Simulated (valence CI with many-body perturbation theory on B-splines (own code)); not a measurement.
# Po³³⁺: settings changed one run at a time

How much do changed settings matter for Po³³⁺? A reference run is followed by altered ones.

The numbers are computed with an in-house CI+MBPT code version 3 (configuration interaction of the valence electrons, many-body perturbation theory for a frozen closed Dirac-Fock core, no-pair Dirac Hamiltonian, B-spline basis), except any that are marked as measured or tabulated.

**1. The system**

| Quantity | Value |
| --- | --- |
| element | polonium (Z = 84, A = 209) |
| charge | +33 |
| frozen core | [Kr] 4d10 |
| start configuration of the valence electrons | 4f5 |
| nuclear rms radius | 5.5628 fm |

**2. The reference run**

Settings of the run:

```ini
atom Po  Z=84  mass_number=209  rms_radius_fm=5.5628
core [Kr] 4d10
valence 4f5
avg = 1
basis = S
breit = 1
cap = 10000
capref = 1200
cscale = 1
de = 0.0
dress = 0
eps = 2e-08
h = 0.27
hh = 1
l2 = 3
lcore = 6
maxit = 60
n2 = 5
natural = 1
nlev = 20
nno = [2, 2, 3, 3, 2]
nroot = 26
nsp = [3, 3, 2, 2, 0]
pt2 = 1
qed = 1
rpa = 1
s1 = 1
s2 = 1
s3 = 1
screen = 1
tol = 2e-05
```

Launch:

```sh
$ python run_cv.py task.json out
```

task.json holds these settings and those of the later runs, which follow in the same process.

Output:

```text
rmax 4.4 intervals 58 orbitals 39 references ['4f5', '4f4 5s', '4f4 5p', '4f4 5d', '4f3 5s2'] scf 5
2J=8 par=0 roots 2 ref 59 generators 4 cand 1147/11993 P 105/994 nnz 0 it 0
2J=8 par=0 roots 2 ref 59 generators 7 cand 1777/21730 P 532/4983 nnz 6.2e+06 it 9
   second order: generators 12 cand 3315/44166 e2 -0.00018 -0.00006
2J=4 par=0 roots 2 ref 52 generators 4 cand 1147/9972 P 120/994 nnz 0 it 0
2J=4 par=0 roots 2 ref 52 generators 6 cand 1762/18067 P 580/4999 nnz 6.3e+06 it 9
   second order: generators 15 cand 4778/54969 e2 -0.00012 -0.00005
2J=10 par=0 roots 2 ref 48 generators 3 cand 1127/10811 P 85/999 nnz 0 it 0
2J=10 par=0 roots 2 ref 48 generators 6 cand 2119/24356 P 449/5000 nnz 7.5e+06 it 11
   second order: generators 11 cand 3665/46431 e2 -0.00022 -0.00011
reference levels 1017, estimated 50, window 128248 1/cm; series limit 5203396, core excitation 2111516
2J=5 par=1 roots 5 ref 114 generators 6 cand 1427/32505 P 161/3642 nnz 3.6e+06 it 14
2J=5 par=1 roots 5 ref 114 generators 6 cand 1379/31467 P 484/9978 nnz 2.3e+07 it 16
   second order: generators 11 cand 5143/242504 e2 -0.00164 -0.00028
2J=7 par=1 roots 4 ref 125 generators 4 cand 1450/36896 P 116/3642 nnz 4e+06 it 10
2J=7 par=1 roots 4 ref 125 generators 5 cand 1413/35856 P 350/10000 nnz 2.5e+07 it 12
   second order: generators 7 cand 3953/221785 e2 -0.00155 -0.00060
2J=3 par=1 roots 4 ref 88 generators 4 cand 1411/23830 P 189/3575 nnz 3.6e+06 it 6
2J=3 par=1 roots 4 ref 88 generators 5 cand 1350/22837 P 553/9992 nnz 2.4e+07 it 13
   second order: generators 8 cand 3760/136548 e2 -0.00065 -0.00024
2J=1 par=1 roots 2 ref 47 generators 4 cand 1248/11624 P 366/3560 nnz 3.2e+06 it 4
2J=1 par=1 roots 2 ref 47 generators 4 cand 1152/10607 P 993/9998 nnz 2.1e+07 it 6
   second order: generators 7 cand 3299/67606 e2 -0.00004 -0.00002
2J=9 par=1 roots 4 ref 121 generators 4 cand 1456/36961 P 118/3576 nnz 3.8e+06 it 5
2J=9 par=1 roots 4 ref 121 generators 5 cand 1421/35973 P 335/9995 nnz 2.5e+07 it 13
   second order: generators 7 cand 3978/232160 e2 -0.00154 -0.00076
2J=11 par=1 roots 4 ref 106 generators 5 cand 1444/33471 P 111/3551 nnz 3.8e+06 it 9
2J=11 par=1 roots 4 ref 106 generators 5 cand 1413/32481 P 351/9986 nnz 2.5e+07 it 11
   second order: generators 6 cand 3245/192397 e2 -0.00138 -0.00073
2J=15 par=1 roots 3 ref 59 generators 5 cand 1325/20684 P 187/3545 nnz 3.5e+06 it 5
2J=15 par=1 roots 3 ref 59 generators 5 cand 1248/19676 P 597/9983 nnz 2.4e+07 it 8
   second order: generators 7 cand 3612/162679 e2 -0.00045 -0.00026
2J=13 par=1 roots 3 ref 81 generators 4 cand 1399/27545 P 135/3526 nnz 3.7e+06 it 5
2J=13 par=1 roots 3 ref 81 generators 4 cand 1353/26578 P 485/9986 nnz 2.4e+07 it 9
   second order: generators 6 cand 3777/197399 e2 -0.00089 -0.00060
2J=17 par=1 roots 2 ref 36 generators 3 cand 1195/13909 P 220/3540 nnz 3.6e+06 it 5
2J=17 par=1 roots 2 ref 36 generators 3 cand 1124/12902 P 711/9992 nnz 2.6e+07 it 6
   second order: generators 4 cand 2705/108477 e2 -0.00009 -0.00007
left out: unestimated 185796, estimated 144550, shifts from estimates -47 to 9
```

It took 3.8 min on 1 thread of Arm Neoverse N1, shared host; peak memory 0.86 GiB.

In the log, the blocks before «reference levels» are the next ion; each later block is one J and parity (par 1 is odd): roots sought, reference size, generators, candidates and the variational space P (configurations/state functions), Hamiltonian entries, Davidson iterations; e2 is the second-order remainder in hartree. Σ1, Σ2 and Σ3 are the one-, two- and three-electron terms by which the core's correlation enters. In the settings nsp and nno count spectroscopic and correlating orbitals by l, and s1, s2, s3 switch or scale the Σ terms.

Levels from the run's result record, above the lowest; ° marks odd parity; each level is named by its leading configuration and LS term. The first 10 of 26 are listed.

```
#         level  configuration weight  term weight  energy (cm⁻¹)       g
0   4f5 ⁶H° 5/2                  1.00         0.38            0.0   0.584
1   4f5 ⁶H° 7/2                  1.00         0.63          36325   0.906
2   4f5 ⁶H° 5/2                  1.00         0.27          48567   0.979
3   4f5 ⁶F° 3/2                  1.00         0.49          52749   0.894
4   4f5 ⁶F° 1/2                  1.00         0.64          58617  -0.367
5   4f5 ⁶H° 9/2                  1.00         0.67          60210   1.047
6  4f5 ⁶H° 11/2                  1.00         0.49          74041   1.095
7  4f5 ²L° 15/2                  1.00         0.21          74805   1.026
8   4f5 ⁶F° 7/2                  1.00         0.46          76130   1.232
9  4f5 ⁶H° 13/2                  1.00         0.29          81291   1.089
```

**3. Changed: averaged references off**

Settings: those of step 2 with these lines changed.

```diff
@@ -3,3 +3,3 @@
 valence 4f5
-avg = 1
+avg = 0
 basis = S
```

Output:

```text
rmax 4.4 intervals 58 orbitals 39 references ['4f5'] scf 5
2J=8 par=0 roots 2 ref 59 generators 4 cand 1147/11993 P 112/980 nnz 0 it 0
2J=8 par=0 roots 2 ref 59 generators 10 cand 2782/36736 P 524/5000 nnz 5.9e+06 it 13
   second order: generators 15 cand 3924/53761 e2 -0.00018 -0.00006
2J=4 par=0 roots 2 ref 52 generators 4 cand 1147/9972 P 123/999 nnz 0 it 0
2J=4 par=0 roots 2 ref 52 generators 9 cand 2771/30544 P 575/4987 nnz 6e+06 it 11
   second order: generators 17 cand 4772/54557 e2 -0.00013 -0.00005
2J=10 par=0 roots 2 ref 48 generators 3 cand 1127/10811 P 84/997 nnz 0 it 0
2J=10 par=0 roots 2 ref 48 generators 9 cand 3115/38550 P 450/4998 nnz 7.1e+06 it 10
   second order: generators 14 cand 3959/51262 e2 -0.00023 -0.00010
reference levels 1017, estimated 50, window 128180 1/cm; series limit 5201609, core excitation 2109121
2J=5 par=1 roots 5 ref 114 generators 6 cand 1420/32542 P 168/3591 nnz 3.5e+06 it 14
2J=5 par=1 roots 5 ref 114 generators 10 cand 3141/118280 P 490/9964 nnz 2.2e+07 it 14
   second order: generators 22 cand 7794/374009 e2 -0.00137 -0.00030
2J=7 par=1 roots 4 ref 125 generators 4 cand 1439/36877 P 126/3652 nnz 4e+06 it 10
2J=7 par=1 roots 4 ref 125 generators 7 cand 2486/91443 P 362/9968 nnz 2.5e+07 it 12
   second order: generators 17 cand 7349/395400 e2 -0.00139 -0.00059
2J=3 par=1 roots 4 ref 88 generators 4 cand 1407/23829 P 193/3592 nnz 3.5e+06 it 8
2J=3 par=1 roots 4 ref 88 generators 8 cand 3115/87718 P 565/9991 nnz 2.4e+07 it 11
   second order: generators 16 cand 7156/251752 e2 -0.00062 -0.00027
2J=1 par=1 roots 2 ref 47 generators 4 cand 1248/11625 P 382/3528 nnz 3e+06 it 4
2J=1 par=1 roots 2 ref 47 generators 6 cand 2219/30652 P 973/9991 nnz 2e+07 it 6
   second order: generators 14 cand 6403/124053 e2 -0.00008 -0.00005
2J=9 par=1 roots 4 ref 121 generators 4 cand 1448/36940 P 122/3552 nnz 3.9e+06 it 10
2J=9 par=1 roots 4 ref 121 generators 8 cand 3186/135329 P 365/9984 nnz 2.5e+07 it 14
   second order: generators 15 cand 7356/406859 e2 -0.00142 -0.00071
2J=11 par=1 roots 4 ref 106 generators 5 cand 1432/33458 P 116/3556 nnz 3.8e+06 it 8
2J=11 par=1 roots 4 ref 106 generators 7 cand 2491/83036 P 373/9955 nnz 2.5e+07 it 10
   second order: generators 16 cand 7333/382714 e2 -0.00124 -0.00070
2J=15 par=1 roots 3 ref 59 generators 5 cand 1315/20707 P 194/3506 nnz 3.4e+06 it 6
2J=15 par=1 roots 3 ref 59 generators 8 cand 3000/80661 P 599/9932 nnz 2.3e+07 it 9
   second order: generators 15 cand 6998/267741 e2 -0.00047 -0.00027
2J=13 par=1 roots 3 ref 81 generators 4 cand 1385/27551 P 143/3542 nnz 3.7e+06 it 6
2J=13 par=1 roots 3 ref 81 generators 7 cand 3114/104264 P 514/10000 nnz 2.4e+07 it 9
   second order: generators 15 cand 7156/332350 e2 -0.00084 -0.00055
2J=17 par=1 roots 2 ref 36 generators 3 cand 1192/13934 P 238/3502 nnz 3.4e+06 it 5
2J=17 par=1 roots 2 ref 36 generators 5 cand 2835/57145 P 704/9965 nnz 2.5e+07 it 7
   second order: generators 8 cand 5718/174835 e2 -0.00011 -0.00010
left out: unestimated 186362, estimated 144534, shifts from estimates -38 to 4
```

It took 4.7 min on 1 thread of Arm Neoverse N1, shared host; peak memory 0.95 GiB.

Shifts against the reference run (cm⁻¹), for levels that keep their label and place:

```tsv
level	energy (cm⁻¹)	shift
4f5 ⁶H° 7/2	36324	-1.0
4f5 ⁶H° 5/2	48577	+10.1
4f5 ⁶F° 3/2	52762	+12.4
4f5 ⁶F° 1/2	58635	+17.9
4f5 ⁶H° 9/2	60206	-4.2
4f5 ⁶H° 11/2	74028	-13.4
4f5 ²L° 15/2	74756	-50
4f5 ⁶F° 7/2	76139	+8.7
```

The ionisation energy moves by -0.0165 eV.

**4. Changed: correlating orbitals by l [6, 2, 4, 1, 1]**

Settings: those of step 3 with these lines changed.

```diff
@@ -3,3 +3,3 @@
 valence 4f5
-avg = 0
+avg = 1
 basis = S
@@ -20,3 +20,3 @@
 nlev = 20
-nno = [2, 2, 3, 3, 2]
+nno = [6, 2, 4, 1, 1]
 nroot = 26
```

Output:

```text
rmax 4.4 intervals 58 orbitals 39 references ['4f5', '4f4 5s', '4f4 5p', '4f4 5d', '4f3 5s2'] scf 5
2J=8 par=0 roots 2 ref 59 generators 4 cand 1191/9894 P 129/1000 nnz 0 it 0
2J=8 par=0 roots 2 ref 59 generators 8 cand 2204/21883 P 593/4991 nnz 6.1e+06 it 7
   second order: generators 14 cand 4268/46491 e2 -0.00003 -0.00001
2J=4 par=0 roots 2 ref 52 generators 4 cand 1191/8588 P 145/994 nnz 0 it 0
2J=4 par=0 roots 2 ref 52 generators 8 cand 2858/24461 P 639/4988 nnz 6e+06 it 8
   second order: generators 14 cand 4222/38525 e2 -0.00002 -0.00001
2J=10 par=0 roots 2 ref 48 generators 3 cand 1163/8665 P 111/999 nnz 0 it 0
2J=10 par=0 roots 2 ref 48 generators 6 cand 2193/19571 P 546/4999 nnz 6.8e+06 it 10
   second order: generators 12 cand 4603/45503 e2 -0.00004 -0.00002
reference levels 1017, estimated 50, window 128364 1/cm; series limit 5203233, core excitation 2111516
2J=5 par=1 roots 5 ref 114 generators 6 cand 1444/26950 P 238/3627 nnz 3.1e+06 it 13
2J=5 par=1 roots 5 ref 114 generators 7 cand 2079/46489 P 565/9975 nnz 2.3e+07 it 14
   second order: generators 13 cand 5524/200553 e2 -0.00035 -0.00008
2J=7 par=1 roots 4 ref 125 generators 5 cand 1484/30197 P 154/3614 nnz 3.6e+06 it 7
2J=7 par=1 roots 4 ref 125 generators 5 cand 1431/29167 P 440/9997 nnz 2.5e+07 it 10
   second order: generators 9 cand 4205/181808 e2 -0.00037 -0.00015
2J=3 par=1 roots 4 ref 88 generators 4 cand 1441/19841 P 232/3607 nnz 3.5e+06 it 6
2J=3 par=1 roots 4 ref 88 generators 5 cand 1367/18817 P 629/9966 nnz 2.3e+07 it 10
   second order: generators 9 cand 4030/112956 e2 -0.00014 -0.00006
2J=1 par=1 roots 2 ref 47 generators 4 cand 1264/9535 P 424/3558 nnz 3.2e+06 it 4
2J=1 par=1 roots 2 ref 47 generators 4 cand 1146/8522 P 826/7237 nnz 1.1e+07 it 5
   second order: generators 8 cand 3804/57984 e2 -0.00004 -0.00002
2J=9 par=1 roots 4 ref 121 generators 4 cand 1488/29563 P 158/3656 nnz 3.7e+06 it 6
2J=9 par=1 roots 4 ref 121 generators 5 cand 1441/28522 P 460/9977 nnz 2.4e+07 it 12
   second order: generators 9 cand 4199/187695 e2 -0.00039 -0.00018
2J=11 par=1 roots 4 ref 106 generators 5 cand 1466/25990 P 171/3613 nnz 3.5e+06 it 5
2J=11 par=1 roots 4 ref 106 generators 5 cand 1409/24962 P 479/9985 nnz 2.4e+07 it 9
   second order: generators 9 cand 4161/176406 e2 -0.00029 -0.00016
2J=15 par=1 roots 3 ref 59 generators 5 cand 1266/14612 P 279/3565 nnz 3.3e+06 it 4
2J=15 par=1 roots 3 ref 59 generators 5 cand 1158/13600 P 760/9997 nnz 2.3e+07 it 6
   second order: generators 9 cand 3737/121712 e2 -0.00005 -0.00003
2J=13 par=1 roots 3 ref 81 generators 4 cand 1386/20561 P 244/3579 nnz 3.2e+06 it 5
2J=13 par=1 roots 3 ref 81 generators 4 cand 1270/19551 P 628/9997 nnz 2.4e+07 it 7
   second order: generators 8 cand 3946/152520 e2 -0.00015 -0.00010
2J=17 par=1 roots 2 ref 36 generators 3 cand 1081/9017 P 316/3542 nnz 3.5e+06 it 5
2J=17 par=1 roots 2 ref 36 generators 3 cand 1000/8010 P 639/6894 nnz 1.2e+07 it 5
   second order: generators 5 cand 3737/92119 e2 -0.00003 -0.00002
left out: unestimated 185887, estimated 144623, shifts from estimates -4 to 3
```

It took 2.5 min on 1 thread of Arm Neoverse N1, shared host; peak memory 0.97 GiB.

Shifts against the reference run (cm⁻¹), for levels that keep their label and place:

```tsv
level	energy (cm⁻¹)	shift
4f5 ⁶H° 7/2	36240	-85
4f5 ⁶H° 5/2	48530	-38
4f5 ⁶F° 3/2	52699	-50
4f5 ⁶F° 1/2	58541	-77
4f5 ⁶H° 9/2	60124	-86
4f5 ⁶H° 11/2	74010	-31
4f5 ²L° 15/2	74929	+123
4f5 ⁶F° 7/2	76068	-62
```

The ionisation energy moves by -0.0207 eV.

**5. Changed: natural orbitals off**

Settings: those of step 4 with these lines changed.

```diff
@@ -18,5 +18,5 @@
 n2 = 5
-natural = 1
+natural = 0
 nlev = 20
-nno = [6, 2, 4, 1, 1]
+nno = [2, 2, 3, 3, 2]
 nroot = 26
```

Output:

```text
rmax 4.4 intervals 58 orbitals 39 references ['4f5', '4f4 5s', '4f4 5p', '4f4 5d', '4f3 5s2'] scf 5
2J=8 par=0 roots 2 ref 59 generators 4 cand 1147/11993 P 109/990 nnz 0 it 0
2J=8 par=0 roots 2 ref 59 generators 7 cand 1773/21734 P 528/4992 nnz 6.1e+06 it 6
   second order: generators 10 cand 2366/32724 e2 -0.00004 -0.00002
2J=4 par=0 roots 2 ref 52 generators 4 cand 1147/9972 P 126/992 nnz 0 it 0
2J=4 par=0 roots 2 ref 52 generators 6 cand 1756/18069 P 575/4879 nnz 5.8e+06 it 6
   second order: generators 10 cand 2319/26664 e2 -0.00003 -0.00001
2J=10 par=0 roots 2 ref 48 generators 3 cand 1127/10811 P 84/990 nnz 0 it 0
2J=10 par=0 roots 2 ref 48 generators 6 cand 2120/24365 P 478/4986 nnz 6.9e+06 it 11
   second order: generators 9 cand 2721/34561 e2 -0.00005 -0.00002
reference levels 1017, estimated 50, window 127347 1/cm; series limit 5201648, core excitation 2111516
2J=5 par=1 roots 5 ref 114 generators 6 cand 1419/32498 P 171/3637 nnz 3.6e+06 it 6
2J=5 par=1 roots 5 ref 114 generators 6 cand 1369/31472 P 475/9993 nnz 2.3e+07 it 15
   second order: generators 8 cand 2506/71950 e2 -0.00040 -0.00008
2J=7 par=1 roots 4 ref 125 generators 5 cand 1447/36895 P 125/3625 nnz 4e+06 it 6
2J=7 par=1 roots 4 ref 125 generators 5 cand 1404/35873 P 355/9992 nnz 2.5e+07 it 12
   second order: generators 5 cand 1174/29506 e2 -0.00039 -0.00015
2J=3 par=1 roots 4 ref 88 generators 4 cand 1406/23864 P 184/3545 nnz 3.6e+06 it 5
2J=3 par=1 roots 4 ref 88 generators 5 cand 1355/22867 P 555/9981 nnz 2.3e+07 it 13
   second order: generators 5 cand 984/16431 e2 -0.00014 -0.00006
2J=1 par=1 roots 2 ref 47 generators 4 cand 1262/11628 P 368/3542 nnz 3.1e+06 it 4
2J=1 par=1 roots 2 ref 47 generators 4 cand 1150/10625 P 792/7541 nnz 1.3e+07 it 5
   second order: generators 4 cand 726/6626 e2 -0.00003 -0.00001
2J=9 par=1 roots 4 ref 121 generators 4 cand 1450/36960 P 124/3610 nnz 3.9e+06 it 7
2J=9 par=1 roots 4 ref 121 generators 5 cand 1415/35939 P 353/9994 nnz 2.5e+07 it 10
   second order: generators 5 cand 1186/29555 e2 -0.00037 -0.00019
2J=11 par=1 roots 4 ref 106 generators 5 cand 1438/33470 P 121/3579 nnz 3.9e+06 it 5
2J=11 par=1 roots 4 ref 106 generators 5 cand 1403/32453 P 368/9953 nnz 2.5e+07 it 9
   second order: generators 5 cand 1156/26079 e2 -0.00033 -0.00018
2J=15 par=1 roots 3 ref 59 generators 5 cand 1322/20706 P 180/3520 nnz 3.6e+06 it 4
2J=15 par=1 roots 3 ref 59 generators 5 cand 1255/19701 P 607/9998 nnz 2.4e+07 it 6
   second order: generators 5 cand 828/13223 e2 -0.00008 -0.00005
2J=13 par=1 roots 3 ref 81 generators 4 cand 1394/27550 P 142/3564 nnz 3.7e+06 it 5
2J=13 par=1 roots 3 ref 81 generators 4 cand 1346/26540 P 486/9998 nnz 2.5e+07 it 8
   second order: generators 4 cand 1002/20106 e2 -0.00018 -0.00013
2J=17 par=1 roots 2 ref 36 generators 3 cand 1182/13910 P 236/3463 nnz 3.4e+06 it 5
2J=17 par=1 roots 2 ref 36 generators 3 cand 1108/12979 P 633/8141 nnz 1.7e+07 it 5
   second order: generators 3 cand 711/8301 e2 -0.00003 -0.00002
left out: unestimated 186299, estimated 144567, shifts from estimates -6 to 4
```

It took 2.4 min on 1 thread of Arm Neoverse N1, shared host; peak memory 0.97 GiB.

Shifts against the reference run (cm⁻¹), for levels that keep their label and place:

```tsv
level	energy (cm⁻¹)	shift
4f5 ⁶H° 7/2	35891	-434
4f5 ⁶H° 5/2	48452	-116
4f5 ⁶F° 3/2	52616	-133
4f5 ⁶F° 1/2	58397	-221
4f5 ⁶H° 9/2	59681	-529
4f5 ⁶H° 11/2	73577	-465
4f5 ²L° 15/2	74378	-427
4f5 ⁶F° 7/2	75887	-243
```

The ionisation energy moves by -0.217 eV.

**6. Changed: start configuration 5f5**

Settings: those of step 5 with these lines changed.

```diff
@@ -2,3 +2,3 @@
 core [Kr] 4d10
-valence 4f5
+valence 5f5
 avg = 1
@@ -18,3 +18,3 @@
 n2 = 5
-natural = 0
+natural = 1
 nlev = 20
```

The run ends with:

```text
error: 5f is not the lowest shell of its kind above the core
```

It took 0.5 s on 1 thread of Arm Neoverse N1, shared host; peak memory 0.97 GiB.

The input is refused before any work is done.

**7. Results**

```tsv
run	outcome	ionisation energy (eV)	its shift (eV)	mean size of level shifts (cm⁻¹)	time
reference	converged	1297.48	0	0	3.8 min
averaged references off	converged	1297.46	-0.0165	15.8	4.7 min
correlating orbitals by l [6, 2, 4, 1, 1]	converged	1297.46	-0.0207	66	2.5 min
natural orbitals off	converged	1297.26	-0.217	329	2.4 min
start configuration 5f5	refused	-	-	-	0.5 s
NIST (tabulated theoretical)	-	1320	-	-	-
```

The ionisation energy reacts most to «natural orbitals off» (-0.217 eV) and least to «averaged references off» (-0.0165 eV). The reference run itself stands -22.5 eV from the NIST entry (uncertainty 70 eV). The quickest altered run takes 64 % of the reference time, which also holds the start-up, and shifts the levels by 329 cm⁻¹ on average. Cautions: intervals between levels of different J carry noise of about a tenth of the second-order remainder, tens of cm⁻¹ or more; by estimate large intervals hold to a few tenths of a per cent, small ones and the rates on them less well; only levels of one parity were solved.
